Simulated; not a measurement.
Molecular dynamics of Zn$_{8}$SiO$_{8}$

Input:

```yaml
accuracy: low
crystal:
  lattice:
    - [-3.2417, -5.614789, 0.0]
    - [4.86255, -2.807395, 0.0]
    - [0.0, 0.0, 5.1876]
  atoms:
    - { symbol: Zn, position: [0.48242731, 0.30299824, 0.1355881] }
    - { symbol: Zn, position: [0.47342651, 0.71559041, 0.45786307] }
    - { symbol: O, position: [0.47789992, 0.33032107, 0.51785323] }
    - { symbol: O, position: [0.49506413, 0.70426047, 0.83464065] }
    - { symbol: Zn, position: [0.25852517, 0.83004881, 0.02345056] }
    - { symbol: Zn, position: [0.22026273, 0.13869757, 0.56560958] }
    - { symbol: O, position: [0.2027576, 0.83206453, 0.3943211] }
    - { symbol: O, position: [0.25551042, 0.16403577, 0.93438618] }
    - { symbol: Zn, position: [0.01207999, 0.35514971, -0.01879567] }
    - { symbol: Zn, position: [-0.0560881, 0.64125627, 0.50610101] }
    - { symbol: O, position: [0.04316675, 0.33982887, 0.35456737] }
    - { symbol: O, position: [0.02581395, 0.6821504, 0.87902588] }
    - { symbol: Zn, position: [0.76308957, 0.84094641, -0.06125701] }
    - { symbol: Zn, position: [0.79420627, 0.15987591, 0.38672176] }
    - { symbol: O, position: [0.72419161, 0.84124651, 0.31053799] }
    - { symbol: O, position: [0.80756344, 0.14816188, 0.77392865] }
    - { symbol: Si, position: [0.64823044, 0.41459366, 0.76649397] }
basis:
  ecutwfc: 420.0
kpoints:
  mp_grid: { grid: [2, 2, 2] }
hamiltonian:
  xc: pbe
  pseudopotentials: { kind: paw, paw: { folder: soft_1 } }
scf:
  occupations: { method: fermi_dirac, width: 0.02 }
  lower_state_search: "off"
md:
  timestep: 1
  n_steps: 130
  ensemble: nve
  temperature: 2400.0
  initial_velocities: maxwell_boltzmann
  seed: 602762
```

Run as:

```bash
$ dft run input.yaml --threads 1 --pin off --max-ram 3072MiB --backend cpu --events-out ev --progress --plain --runs-dir out
```

It starts from a relaxed structure.

Output, in part (step lines):

```
md step     0: t =     0.00 fs  T =  2400.0 K  F+E_penalty+E_count = -31725.58968827 eV  E_kin = 4.963584 eV  conserved = -31720.62610431 eV  (12 SCF iters)
md step     1: t =     1.00 fs  T =  2386.3 K  F+E_penalty+E_count = -31725.56108875 eV  E_kin = 4.935283 eV  conserved = -31720.62580619 eV  (9 SCF iters)
md step     2: t =     2.00 fs  T =  2347.7 K  F+E_penalty+E_count = -31725.48085541 eV  E_kin = 4.855443 eV  conserved = -31720.62541209 eV  (9 SCF iters)
md step     3: t =     3.00 fs  T =  2286.8 K  F+E_penalty+E_count = -31725.35441457 eV  E_kin = 4.729463 eV  conserved = -31720.62495156 eV  (9 SCF iters)
md step     4: t =     4.00 fs  T =  2206.8 K  F+E_penalty+E_count = -31725.18836271 eV  E_kin = 4.563913 eV  conserved = -31720.62444940 eV  (9 SCF iters)
md step     5: t =     5.00 fs  T =  2111.1 K  F+E_penalty+E_count = -31724.99008073 eV  E_kin = 4.366155 eV  conserved = -31720.62392556 eV  (5 SCF iters)
md step     6: t =     6.00 fs  T =  2003.7 K  F+E_penalty+E_count = -31724.76742170 eV  E_kin = 4.144027 eV  conserved = -31720.62339453 eV  (4 SCF iters)
md step     7: t =     7.00 fs  T =  1888.4 K  F+E_penalty+E_count = -31724.52847749 eV  E_kin = 3.905614 eV  conserved = -31720.62286307 eV  (4 SCF iters)
[... lines left out ...]
md step   129: t =   129.00 fs  T =  1353.8 K  F+E_penalty+E_count = -31723.42173183 eV  E_kin = 2.799926 eV  conserved = -31720.62180557 eV  (4 SCF iters)
md step   130: t =   130.00 fs  T =  1345.5 K  F+E_penalty+E_count = -31723.40450915 eV  E_kin = 2.782745 eV  conserved = -31720.62176453 eV  (8 SCF iters)
```

The steps, from the saved trajectory:

```csv
time (fs),T (K),potential energy less start (eV),conserved less start (meV/atom)
0.0,2400,0.000,0.00
4.0,2207,0.401,0.10
8.0,1769,1.308,0.22
12.0,1328,2.222,0.32
16.0,1073,2.751,0.35
20.0,1061,2.775,0.30
24.0,1212,2.460,0.23
28.0,1382,2.109,0.18
32.0,1459,1.948,0.17
36.0,1414,2.043,0.18
40.0,1267,2.347,0.21
44.0,1079,2.737,0.25
48.0,954,2.995,0.30
52.0,981,2.939,0.28
56.0,1121,2.650,0.22
60.0,1275,2.331,0.21
64.0,1422,2.026,0.22
68.0,1559,1.742,0.18
72.0,1619,1.618,0.18
76.0,1605,1.648,0.23
80.0,1602,1.656,0.26
84.0,1670,1.514,0.26
88.0,1804,1.235,0.22
92.0,1931,0.974,0.15
96.0,1927,0.981,0.11
100.0,1733,1.383,0.18
104.0,1502,1.862,0.31
108.0,1458,1.953,0.27
112.0,1537,1.788,0.18
116.0,1568,1.724,0.18
120.0,1523,1.817,0.20
124.0,1442,1.986,0.22
128.0,1366,2.143,0.25
```

All steps were run. The conserved energy stayed within 0.35 meV per atom of its start (net change 0.26 meV per atom), so the integration is sound. A run of 0.13 ps of so small a system gives no equilibrium averages. Limits of this set-up: coarse k mesh, low accuracy level.

Mean squared displacements from the first frame to the last, about the centre of mass: Zn 0.51 Å², O 0.47 Å², Si 0.90 Å².

Last frame:

```xyz
17
Lattice="-3.2417 -5.6148 0.0000 4.8625 -2.8074 0.0000 0.0000 0.0000 5.1876" Properties=species:S:1:pos:R:3
Zn 0.109 -2.524 1.054
Zn 1.283 -4.993 1.849
O 0.611 -3.270 2.998
O 1.754 -5.394 4.351
Zn 2.549 -3.472 -0.259
Zn -0.491 -1.665 3.005
O 2.992 -3.982 1.766
O 0.075 -0.885 4.788
Zn 1.925 -1.268 0.015
Zn 3.385 -1.825 2.412
O 1.454 -1.192 1.873
O 3.369 -1.816 4.276
Zn 2.061 -7.384 -0.210
Zn -1.480 -4.898 2.224
O 1.718 -7.017 1.675
O -1.120 -4.658 4.340
Si 0.441 -4.216 4.505
```

Time of the run: 15 min on 1 thread of Arm Neoverse V1, on a shared host, peak memory 0.56 GiB.
